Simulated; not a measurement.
**Molecular dynamics of Li7Be8H24**

The input (input.yaml):

```yaml
accuracy: low
crystal:
  lattice:
    - [0.0, 6.2993, 4.4104]
    - [4.5361, 0.0, 4.4104]
    - [4.5361, 6.2993, 0.0]
  atoms:
    - { symbol: Li, position: [0.44519696, 0.14182533, 0.33637832] }
    - { symbol: Li, position: [0.50462408, 0.38481722, 0.69805752] }
    - { symbol: Li, position: [0.97970314, 0.11557934, 0.82798865] }
    - { symbol: Li, position: [0.13667757, 0.38720115, 0.06170098] }
    - { symbol: Be, position: [0.27908228, 0.21212357, 0.71698595] }
    - { symbol: Be, position: [0.75972129, 0.24347502, 0.23822645] }
    - { symbol: Be, position: [0.02365193, 6.916e-05, 0.51379949] }
    - { symbol: Be, position: [0.50539032, -0.03656945, 0.01837476] }
    - { symbol: H, position: [0.31274086, -0.02201052, 0.63764386] }
    - { symbol: H, position: [0.02874772, 0.79022267, -0.08826128] }
    - { symbol: H, position: [0.29588408, 0.94286668, 0.28293811] }
    - { symbol: H, position: [0.48623397, 0.23404387, -0.00884467] }
    - { symbol: H, position: [0.24997063, 0.49167228, 0.73145946] }
    - { symbol: H, position: [0.57316285, 0.65061689, 0.47681607] }
    - { symbol: H, position: [0.29236225, 0.45408275, 0.22851717] }
    - { symbol: H, position: [-0.06926637, 0.27480082, 0.48480651] }
    - { symbol: H, position: [0.93214929, 0.59569836, 0.33111916] }
    - { symbol: H, position: [0.62317795, 0.42510482, 0.10267461] }
    - { symbol: H, position: [0.85392134, 0.04440829, 0.44063765] }
    - { symbol: H, position: [0.6234274, 0.84457071, 0.15066045] }
    - { symbol: Li, position: [0.88042063, 0.51948149, 0.89845666] }
    - { symbol: Li, position: [0.00961498, 0.87008759, 0.21989275] }
    - { symbol: Li, position: [0.64332721, 0.83224785, 0.63391096] }
    - { symbol: Be, position: [0.82576654, 0.75997601, 0.14649405] }
    - { symbol: Be, position: [0.28599952, 0.7275742, 0.69556964] }
    - { symbol: Be, position: [0.49517076, 0.48591307, -0.04049226] }
    - { symbol: Be, position: [0.0517535, 0.41264645, 0.4510907] }
    - { symbol: H, position: [0.88231766, 0.43826812, 0.13930693] }
    - { symbol: H, position: [0.47642287, 0.36587528, 0.47256779] }
    - { symbol: H, position: [0.73835969, 0.49839185, 0.72463468] }
    - { symbol: H, position: [1.02775914, 0.68754131, 0.4578725] }
    - { symbol: H, position: [0.75399208, 1.03583513, 0.13561653] }
    - { symbol: H, position: [1.01974866, 0.17897904, 0.99298739] }
    - { symbol: H, position: [0.79361297, 0.00592091, 0.75232561] }
    - { symbol: H, position: [0.52017366, 0.73845979, 0.98963658] }
    - { symbol: H, position: [0.36429917, 0.08466387, 0.88145624] }
    - { symbol: H, position: [0.18910586, 0.93800758, 0.57045372] }
    - { symbol: H, position: [0.39964489, 0.60315883, 0.81693765] }
    - { symbol: H, position: [0.18448907, 0.31022202, 0.57237521] }
basis:
  ecutwfc: 420.0
kpoints:
  mp_grid: { grid: [2, 2, 2] }
hamiltonian:
  xc: pbesol
scf:
  occupations: { method: fermi_dirac, width: 0.05 }
  lower_state_search: "off"
md:
  timestep: 0.5
  n_steps: 320
  ensemble: nvt_langevin
  temperature: 1950.0
  initial_velocities: maxwell_boltzmann
  seed: 573388
  friction: 0.02
```

Command:

```bash
$ dft run input.yaml --threads 1 --pin off --max-ram 3072MiB --backend cpu --events-out ev --progress --plain --runs-dir out
```

It goes on from the last frame of an earlier run, with new velocities.

Output, in part (step lines):

```
md step     0: t =     0.00 fs  T =  1900.0 K  F+E_penalty+E_count = -2516.38313954 eV  E_kin = 9.578166 eV  (7 SCF iters)
md step     1: t =     0.50 fs  T =  1844.7 K  F+E_penalty+E_count = -2516.41817046 eV  E_kin = 9.299383 eV  (6 SCF iters)
md step     2: t =     1.00 fs  T =  1937.3 K  F+E_penalty+E_count = -2516.44190067 eV  E_kin = 9.766339 eV  (6 SCF iters)
md step     3: t =     1.50 fs  T =  1923.0 K  F+E_penalty+E_count = -2516.42838117 eV  E_kin = 9.694079 eV  (6 SCF iters)
md step     4: t =     2.00 fs  T =  1929.4 K  F+E_penalty+E_count = -2516.36253870 eV  E_kin = 9.726241 eV  (6 SCF iters)
md step     5: t =     2.50 fs  T =  1908.1 K  F+E_penalty+E_count = -2516.25262708 eV  E_kin = 9.618891 eV  (5 SCF iters)
md step     6: t =     3.00 fs  T =  1851.9 K  F+E_penalty+E_count = -2516.11067345 eV  E_kin = 9.335592 eV  (5 SCF iters)
md step     7: t =     3.50 fs  T =  1845.0 K  F+E_penalty+E_count = -2515.93105325 eV  E_kin = 9.301131 eV  (5 SCF iters)
[... lines left out ...]
```

The steps, from the saved trajectory:

| time (fs) | T (K) | potential energy less start (eV) |
| --- | --- | --- |
| 0.0 | 1900 | 0.000 |
| 5.0 | 1703 | 1.171 |
| 10.0 | 1617 | 1.404 |
| 15.0 | 1545 | 0.739 |
| 20.0 | 1698 | 0.187 |
| 25.0 | 1912 | -0.236 |
| 30.0 | 1505 | 0.796 |
| 35.0 | 1406 | 1.626 |
| 40.0 | 1691 | 1.111 |
| 45.0 | 1627 | 0.514 |
| 50.0 | 1718 | 1.016 |
| 55.0 | 1653 | 1.326 |
| 60.0 | 1714 | 2.231 |
| 65.0 | 1469 | 2.132 |
| 70.0 | 1424 | 2.778 |
| 75.0 | 1951 | 1.015 |
| 80.0 | 1602 | 0.676 |
| 85.0 | 1532 | 1.153 |
| 90.0 | 1516 | 1.448 |
| 95.0 | 1548 | 0.484 |
| 100.0 | 1444 | 0.655 |
| 105.0 | 1483 | 1.051 |
| 110.0 | 1287 | 2.097 |
| 115.0 | 1446 | 0.697 |
| 120.0 | 1531 | 1.129 |
| 125.0 | 1560 | 1.737 |
| 130.0 | 1721 | 2.506 |
| 135.0 | 1597 | 3.914 |
| 140.0 | 1761 | 4.321 |
| 145.0 | 2011 | 2.860 |
| 150.0 | 1771 | 4.167 |
| 155.0 | 1906 | 3.321 |
| 160.0 | 1708 | 4.357 |

All steps were run. The mean temperature of the second half is 18 % below the set value. A run of 0.16 ps of so small a system gives no equilibrium averages. Limits of this set-up: coarse k mesh, odd electron count without spin, low accuracy level.

Mean squared displacements from the first frame to the last, about the centre of mass: Li 0.54 Å², Be 0.37 Å², H 0.76 Å².

Last frame:

```xyz
39
Lattice="0.0000 6.2993 4.4104 4.5361 0.0000 4.4104 4.5361 6.2993 0.0000" Properties=species:S:1:pos:R:3
Li 1.897 4.067 2.930
Li 3.925 7.908 4.865
Li 4.424 11.636 4.852
Li 2.300 0.776 2.522
Be 4.538 6.378 3.383
Be 2.426 5.992 4.559
Be 2.061 2.970 -0.073
Be -0.283 3.229 2.462
H 2.804 5.449 1.315
H 3.379 -0.028 3.938
H 5.658 2.787 6.272
H 0.952 3.371 3.920
H 5.597 7.017 3.795
H 5.610 6.410 5.986
H 3.101 3.498 3.763
H 2.561 3.034 1.667
H 4.397 7.678 7.085
H 1.711 4.919 5.359
H 2.240 7.384 4.032
H 4.125 4.642 6.433
Li 6.705 11.445 6.943
Li 4.887 1.498 4.044
Li 7.026 7.390 6.481
Be 4.626 6.130 6.833
Be 6.434 5.979 4.856
Be 2.896 2.902 5.154
Be 4.111 3.111 2.780
H 3.541 6.526 5.778
H 3.783 5.136 3.837
H 6.239 9.162 6.094
H 5.253 9.281 7.692
H 5.906 6.134 7.857
H 4.910 12.620 6.458
H 2.790 9.698 3.195
H 8.692 9.472 5.330
H 4.213 7.537 3.023
H 6.675 4.826 4.386
H 7.909 7.896 4.314
H 4.605 3.467 1.613
```

The run took 24 min on 1 thread of Arm Neoverse V1, with other jobs on the host, peak memory 0.6 GiB.
